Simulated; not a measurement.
# Nb2O5: field gradients as cell or settings change, part 3 of 4

Aim: follow the field gradients at the nuclei of Nb2O5 through further changes. The cell is a COD entry. Its positions were relaxed in an earlier run. Planned: ions relaxed at fixed cell; a check of preconditioner with chi_scale; functional r2SCAN at the relaxed positions; a check of xc_grid with lower_state_search.

DFT, PBE, plane-wave PAW, default files, scalar-relativistic, frozen cores, as far as a step names no other. The steps go on from the part before.

## 4. Functional r2SCAN at the relaxed positions

Contents of input.yaml:

```yaml
crystal:
  lattice:
    - [6.365, -2.44, 0.0]
    - [6.365, 2.44, 0.0]
    - [-1.44372, 0.0, 5.36929]
  atoms:
    - { symbol: Nb, position: [0.3809943678, 0.8982385727, 0.7479010087] }
    - { symbol: Nb, position: [0.1017614273, 0.6190056322, 0.7520989913] }
    - { symbol: Nb, position: [0.6190056322, 0.1017614273, 0.2520989913] }
    - { symbol: Nb, position: [0.8982385727, 0.3809943678, 0.2479010087] }
    - { symbol: O, position: [0.4484687152, 0.3359152293, 0.533359625] }
    - { symbol: O, position: [0.6640847707, 0.5515312848, 0.966640375] }
    - { symbol: O, position: [0.5515312848, 0.6640847707, 0.466640375] }
    - { symbol: O, position: [0.3359152293, 0.4484687152, 0.033359625] }
    - { symbol: O, position: [0.7219989364, 0.8665039224, 0.8718169941] }
    - { symbol: O, position: [0.1334960776, 0.2780010636, 0.6281830059] }
    - { symbol: O, position: [0.2780010636, 0.1334960776, 0.1281830059] }
    - { symbol: O, position: [0.8665039224, 0.7219989364, 0.3718169941] }
    - { symbol: O, position: [0.0971174139, 0.9028825861, 0.75] }
    - { symbol: O, position: [0.9028825861, 0.0971174139, 0.25] }
kpoints:
  mp_grid: { grid: [5, 5, 5] }
scf:
  occupations: { method: fermi_dirac, width: 0.02 }
hamiltonian:
  xc: r2scan
  pseudopotentials: { kind: paw, frozen_core: stored }
output:
  forces: true
  stress: true
  populations: true
  efg: { quadrupole_moments_barn: { Nb: -0.32, O: -0.02558 } }
```

Launch:

```
> dft run input.yaml --threads 4 --pin off --max-ram 8192MiB --backend cpu --events-out ev --progress --plain --runs-dir out
```

Output:

```text
Warning: RAYON_NUM_THREADS=4 ignored (pool sized by the plan → 4); use --threads N
Nb: output.efg is read without spin–orbit coupling, which moves field gradients at and beside such atoms by some per cent and up to a factor of two; PAW files take it under magnetization.noncollinear and magnetization.spin_orbit
Engine: dft, x86_64-unknown-linux-gnu
Pseudopotentials: kind: paw
Pseudopotential: Nb, paw, valence charge 13, recommended cutoff 500 eV (meta_gga), Nb.paw
Pseudopotential: O, paw, valence charge 6, recommended cutoff 500 eV (meta_gga), O.paw
Functional definition: r2SCAN
  parameter k0 = 0.174
  parameter k1 = 0.065
  parameter a1 = 4.9479
  exchange = r2scan_x(k0 = k0, k1 = k1, a1 = a1)
  correlation = r2scan_c
Crystal: 14 atoms, lattice volume = 166.777 Å³
Basis set: ecut = 500 eV, 4231 PW (Γ), exchange–correlation on 200×200×180 points (64 copies of the dense FFT grid, shifted against one another)
Bands: 70, of which v1, the nominal top of the filled ones, is band 56 counted from 1 (55 counted from 0)
Symmetry: 4 space group operations
Space group: C2/c (ITA 15), of the structure as read, at distance tolerance 5.5e-5 Å
k-points: 39 of 125
Non-local potential: Nb, projectors of the file, l = 0: 3, l = 1: 2, l = 2: 2, l = 3: 1
Non-local potential: O, projectors of the file, l = 0: 2, l = 1: 2, l = 2: 1
PAW form: soft (Blöchl's): semilocal exchange-correlation on the pseudo side does not see the compensation charge
PAW frozen core: Nb, as the file was generated: the input asks for it (`frozen_core: stored`)
PAW frozen core: O, as the file was generated: the input asks for it (`frozen_core: stored`)
PAW one-centre angular grid: Nb, 590 points (default); XC on 160 Gauss nodes
PAW one-centre angular grid: O, 302 points (default); XC on 160 Gauss nodes
Initial density: superposition of atomic densities (neutral atoms: chi_scale 0, normalization atom), corrected by the library's trained network
Initial wavefunctions: pseudopotential atomic-orbital guess
Functional: x = r2scan, c = r2scan; τ floored in thin density (d = 2e-4 eV/Å³)
SCF iter   1: F=—  HF=-23954.807283 eV  |F-HF|=—  |Δ(HF+E_count)|=         —  Δρ=1.80e-2  dr2=7.08e-1  dr2_τ=1.04e0  ethr=1.77e-3  ⟨swp⟩=6.0  Hψ=9780  notcnv=0  defer=59
preconditioner: auto → Resta (q_TF=auto, 2.553 Å⁻¹)  ε∞=5.9  [insulator: Δε(μ)=3.462 eV  Ē_g=11.624 eV  σ=0.020 eV  W_gap=1.00  n_scr=40 (ndim 8)  ℏωp=25.7 eV  f_vac=0.038  D(μ)=0.00/eV (n_scr^D=0)  ε∞_Penn≈5.9]
SCF iter   2: F=—  HF=-23954.795104 eV  |F-HF|=—  |Δ(HF+E_count)|=   1.22e-2  Δρ=8.40e-3  dr2=4.19e-2  dr2_τ=4.46e-2  ethr=6.32e-4  ⟨swp⟩=2.6  Hψ=4753  notcnv=0  defer=306
SCF iter   3: F=—  HF=-23954.792491 eV  |F-HF|=—  |Δ(HF+E_count)|=   2.61e-3  Δρ=3.57e-3  dr2=1.16e-2  dr2_τ=1.15e-3  ethr=3.74e-5  ⟨swp⟩=2.0  Hψ=4216  notcnv=0  defer=306
SCF iter   4: F=—  HF=-23954.792060 eV  |F-HF|=—  |Δ(HF+E_count)|=   4.30e-4  Δρ=1.49e-3  dr2=2.44e-3  dr2_τ=3.07e-4  ethr=1.04e-5  ⟨swp⟩=2.0  Hψ=3812  notcnv=0  defer=306
SCF iter   5: F=—  HF=-23954.791870 eV  |F-HF|=—  |Δ(HF+E_count)|=   1.91e-4  Δρ=3.37e-4  dr2=1.33e-4  dr2_τ=2.06e-5  ethr=2.18e-6  ⟨swp⟩=2.0  Hψ=3591  notcnv=0  defer=306
SCF iter   6: F=—  HF=-23954.791931 eV  |F-HF|=—  |Δ(HF+E_count)|=   6.15e-5  Δρ=8.37e-5  dr2=1.97e-5  dr2_τ=1.46e-6  ethr=1.19e-7  ⟨swp⟩=2.9  Hψ=4822  notcnv=0  defer=306
SCF iter   7: F=—  HF=-23954.791869 eV  |F-HF|=—  |Δ(HF+E_count)|=   6.20e-5  Δρ=5.02e-5  dr2=3.75e-6  dr2_τ=4.96e-7  ethr=1.76e-8  ⟨swp⟩=2.0  Hψ=3793  notcnv=0  defer=306
SCF iter   8: F=—  HF=-23954.791869 eV  |F-HF|=—  |Δ(HF+E_count)|=   2.89e-7  Δρ=1.86e-5  dr2=6.57e-7  dr2_τ=1.01e-7  ethr=3.35e-9  ⟨swp⟩=2.0  Hψ=3943  notcnv=0  defer=306
SCF iter   9: F=-23954.791869 eV  HF=-23954.791869 eV  |F-HF|=1.06e-8  |Δ(HF+E_count)|=   8.40e-9  Δρ=3.32e-6  dr2=2.13e-8  dr2_τ=1.99e-9  ethr=8.93e-11  ⟨swp⟩=9.1  Hψ=11865  notcnv=0
SCF 1 converged in 9 iterations: F = -23954.791869 eV  dr2 = 2.13e-8
SCF converged after 9 iterations
Free energy (F): -23954.791869 eV
Harris-Foulkes:  -23954.791869 eV  (|F-HF|=1.06e-8)
Internal energy: -23954.791869 eV  (E = F + TS)
E sigma→0 (E₀):  -23954.791869 eV
Fermi energy:    9.637492 eV
--- Per-component energies (eV) ---
  E_band       = -806.100302
  E_kinetic    = 3332.058189
  E_local      = -7411.049944  (includes V_loc(G=0)·N_el)
  E_nonlocal   = 927.902537
  E_hartree    = 2506.414268
  E_xc         = -1413.077512
  E_vxc        = -2002.963292  (∫ρ·V_xc dr)
  E_paw        = -13953.142995  (= ΣΔE_a)
  E_vpaw       = -791.853697  (= ΣTr[D̂ρ^β])
  E_aug_tail   = 0.010170  (compensation charges beyond the density's cutoff)
  E_vtau       = 126.962825  (kinetic-family band-sum trace: ∫τ·v_τ [+ j·A + Jᵃ·Aᵃ] dr)
  E_ewald      = -7943.906582
  E_smearing   = -0.000000  (= −TS)
  E_closure    = -0.000000  (closes the sum)
  Σ components = -23954.791869   (vs F -23954.791869, Δ=0.00e0)
--- Forces (eV/Å), atoms counted from 1 ---
  atom   1  Nb    -0.05853674    -0.11502714    -0.10674139
  atom   2  Nb     0.05853674    -0.11502714     0.10674139
  atom   3  Nb     0.05853674     0.11502714     0.10674139
  atom   4  Nb    -0.05853674     0.11502714    -0.10674139
  atom   5  O     -0.04924726    -0.06665170    -0.14739115
  atom   6  O      0.04924726    -0.06665170     0.14739115
  atom   7  O      0.04924726     0.06665170     0.14739115
  atom   8  O     -0.04924726     0.06665170    -0.14739115
  atom   9  O      0.00176555    -0.03641631     0.00998171
  atom  10  O     -0.00176555    -0.03641631    -0.00998171
  atom  11  O     -0.00176555     0.03641631    -0.00998171
  atom  12  O      0.00176555     0.03641631     0.00998171
  atom  13  O      0.00000000    -0.11976458     0.00000000
  atom  14  O      0.00000000     0.11976458     0.00000000
  max |Σ_I F_I| component: 6.94e-18 eV/Å
--- Stress (GPa, compression-positive) ---
        1.190689       0.000000       0.011552
        0.000000       0.141494       0.000000
        0.011551       0.000000      -0.097137
  P = ⅓ Tr σ = 0.4117 GPa (4.117 kbar)
--- PAW observables at the nuclei: V_zz in 10²¹ V/m², potentials from the cell's mean, atoms counted from 1 ---
  atom   1  Nb V_zz =    +5.960101   η = 0.4617   by run symmetry: allowed   C_q = -46.1167 MHz
            electrostatic potential = -6133.149090 V   contact ρ = none
  atom   2  Nb V_zz =    +5.960101   η = 0.4617   by run symmetry: allowed   C_q = -46.1167 MHz
            electrostatic potential = -6133.149090 V   contact ρ = none
  atom   3  Nb V_zz =    +5.960101   η = 0.4617   by run symmetry: allowed   C_q = -46.1167 MHz
            electrostatic potential = -6133.149090 V   contact ρ = none
  atom   4  Nb V_zz =    +5.960101   η = 0.4617   by run symmetry: allowed   C_q = -46.1167 MHz
            electrostatic potential = -6133.149090 V   contact ρ = none
  atom   5  O  V_zz =    +1.351328   η = 0.7326   by run symmetry: allowed   C_q = -0.8358 MHz
            electrostatic potential = -625.315092 V   contact ρ = none
  atom   6  O  V_zz =    +1.351328   η = 0.7326   by run symmetry: allowed   C_q = -0.8358 MHz
            electrostatic potential = -625.315092 V   contact ρ = none
  atom   7  O  V_zz =    +1.351328   η = 0.7326   by run symmetry: allowed   C_q = -0.8358 MHz
            electrostatic potential = -625.315092 V   contact ρ = none
  atom   8  O  V_zz =    +1.351328   η = 0.7326   by run symmetry: allowed   C_q = -0.8358 MHz
            electrostatic potential = -625.315092 V   contact ρ = none
  atom   9  O  V_zz =    -3.620946   η = 0.3435   by run symmetry: allowed   C_q = +2.2396 MHz
            electrostatic potential = -625.198676 V   contact ρ = none
  atom  10  O  V_zz =    -3.620946   η = 0.3435   by run symmetry: allowed   C_q = +2.2396 MHz
            electrostatic potential = -625.198676 V   contact ρ = none
  atom  11  O  V_zz =    -3.620946   η = 0.3435   by run symmetry: allowed   C_q = +2.2396 MHz
            electrostatic potential = -625.198676 V   contact ρ = none
  atom  12  O  V_zz =    -3.620946   η = 0.3435   by run symmetry: allowed   C_q = +2.2396 MHz
            electrostatic potential = -625.198676 V   contact ρ = none
  atom  13  O  V_zz =    -2.307120   η = 0.9789   by run symmetry: allowed   C_q = +1.4270 MHz
            electrostatic potential = -625.190313 V   contact ρ = none
  atom  14  O  V_zz =    -2.307120   η = 0.9789   by run symmetry: allowed   C_q = +1.4270 MHz
            electrostatic potential = -625.190313 V   contact ρ = none
--- Band table (eV; the first three rows and the last of 39) ---
  k-point 0: bands = ["-48.1852", "-48.1654", "-48.1648", "-48.1601", "-23.8508", "-23.8237", "-23.8196", "-23.7980", "-23.7309", "-23.6540", "-23.5551", "-23.5069", "-23.5029", "-23.4902", "-23.4684", "-23.4397", "-10.4399", "-9.7804", "-9.7032", "-9.5479", "-9.1583", "-9.0372", "-8.7697", "-8.5813", "-8.5214", "-8.4993", "2.8217", "2.8608", "3.2464", "3.3446", "3.6014", "3.6157", "3.6811", "3.9351", "4.0578", "4.7038", "4.7461", "4.8696", "4.9305", "5.7441", "5.8106", "5.9505", "6.3055", "6.3663", "6.5183", "6.5233", "6.5931", "6.6798", "6.8737", "6.9234", "7.1531", "7.3384", "7.4116", "7.5071", "7.6798", "8.0718", "11.7641", "11.8174", "12.1246", "12.2557", "12.3597", "12.5249", "12.7832", "13.0396", "13.2130", "13.4032", "14.0156", "14.3768", "15.1344", "15.6251"]
  k-point 1: bands = ["-48.1835", "-48.1673", "-48.1647", "-48.1600", "-23.8340", "-23.8107", "-23.8087", "-23.7810", "-23.7309", "-23.6663", "-23.5693", "-23.5377", "-23.5049", "-23.4987", "-23.4639", "-23.4398", "-10.3289", "-9.7407", "-9.6129", "-9.4862", "-9.1360", "-9.0538", "-8.8508", "-8.6805", "-8.6071", "-8.6016", "2.9369", "2.9729", "3.2394", "3.3378", "3.5934", "3.7809", "3.8832", "4.1945", "4.2172", "4.5750", "4.6362", "4.9812", "5.0461", "5.2773", "5.4435", "5.9349", "6.1109", "6.2887", "6.3861", "6.5698", "6.6860", "6.7478", "6.7866", "6.9146", "6.9553", "7.3562", "7.4326", "7.5294", "7.6347", "8.0335", "11.7938", "11.9911", "12.0964", "12.1833", "12.3899", "12.6913", "12.7720", "13.1540", "13.3865", "13.4952", "13.9445", "14.2093", "15.3137", "15.7872"]
  k-point 2: bands = ["-48.1789", "-48.1728", "-48.1629", "-48.1609", "-23.8012", "-23.7939", "-23.7722", "-23.7435", "-23.7370", "-23.6974", "-23.5949", "-23.5839", "-23.5184", "-23.5151", "-23.4535", "-23.4440", "-10.0475", "-9.7737", "-9.4036", "-9.3557", "-9.0606", "-9.0352", "-8.9536", "-8.9006", "-8.8609", "-8.8032", "3.1320", "3.2120", "3.2783", "3.3245", "3.9067", "4.0586", "4.0695", "4.3035", "4.3456", "4.6019", "4.6963", "4.8153", "5.0394", "5.1475", "5.2987", "5.7596", "5.7939", "5.9449", "6.0486", "6.1812", "6.4735", "6.6120", "6.7593", "6.8884", "7.1571", "7.4258", "7.4990", "7.5348", "7.6878", "7.8879", "11.9016", "11.9497", "12.1952", "12.2118", "12.6047", "12.7308", "13.0529", "13.3907", "13.5714", "13.6110", "13.6921", "13.8891", "15.5035", "15.7432"]
  k-point 38: bands = ["-48.1740", "-48.1711", "-48.1670", "-48.1634", "-23.8171", "-23.7962", "-23.7908", "-23.7617", "-23.6642", "-23.6495", "-23.5833", "-23.5603", "-23.5420", "-23.5293", "-23.4925", "-23.4752", "-9.8773", "-9.7066", "-9.5955", "-9.5087", "-9.1262", "-9.0916", "-8.9675", "-8.8717", "-8.7440", "-8.6521", "2.9427", "2.9849", "3.1153", "3.3361", "3.8245", "3.9815", "4.0960", "4.2960", "4.4049", "4.5708", "4.6790", "4.9024", "5.0193", "5.2994", "5.6083", "5.8108", "6.0346", "6.2502", "6.2718", "6.4467", "6.4677", "6.5655", "6.7029", "6.8591", "6.9804", "7.2708", "7.4842", "7.5788", "7.6272", "7.7355", "11.2978", "11.4330", "12.2288", "12.5102", "12.6285", "12.8279", "13.1974", "13.2547", "13.4271", "13.7738", "14.0371", "14.0828", "14.9165", "15.1737"]
--- Löwdin populations: 14 sites ---
  site symbol       q [e]
     0     Nb     11.3370
     1     Nb     11.3370
     2     Nb     11.3370
     3     Nb     11.3370
     4      O      6.5346
     5      O      6.5346
     6      O      6.5346
     7      O      6.5346
     8      O      6.6954
     9      O      6.6954
    10      O      6.6954
    11      O      6.6954
    12      O      6.5783
    13      O      6.5783
  spilling = 0.005141 (of n_electrons = 112.000000)
```

Wall time 21 s (4 threads of Intel Xeon Platinum 8488C (Sapphire Rapids), shared host); peak memory 1.3 GiB.

The run ends with gap on the mesh 3.12 eV, largest force 0.169 eV/Å, pressure 0.4 GPa.

Beside the values of step 2 (V_zz in 10²¹ V/m²):

| site | atoms | V_zz, PBE, rigid cores | V_zz, r2SCAN, rigid cores | η, PBE, rigid cores | η, r2SCAN, rigid cores |
| --- | --- | --- | --- | --- | --- |
| Nb | 1, 2, 3, … | 6.09 | 5.96 | 0.46 | 0.46 |
| O5 | 5, 6, 7, … | 1.30 | 1.35 | 0.61 | 0.73 |
| O9 | 9, 10, 11, … | -3.48 | -3.62 | 0.31 | 0.34 |
| O13 | 13, 14 | -2.21 | -2.31 | 0.90 | 0.98 |

The sizes of the gradients above 0.15 moved by 4 % in the median, 5 % at the site that moves most (small gradients counted from 0.15; O13, -2.21 to -2.31). The cutoff follows the datasets, from 420 to 500 eV. With rigid cores the core electrons don't respond to the crystal's field.

(Continued in part 4 of 4.)
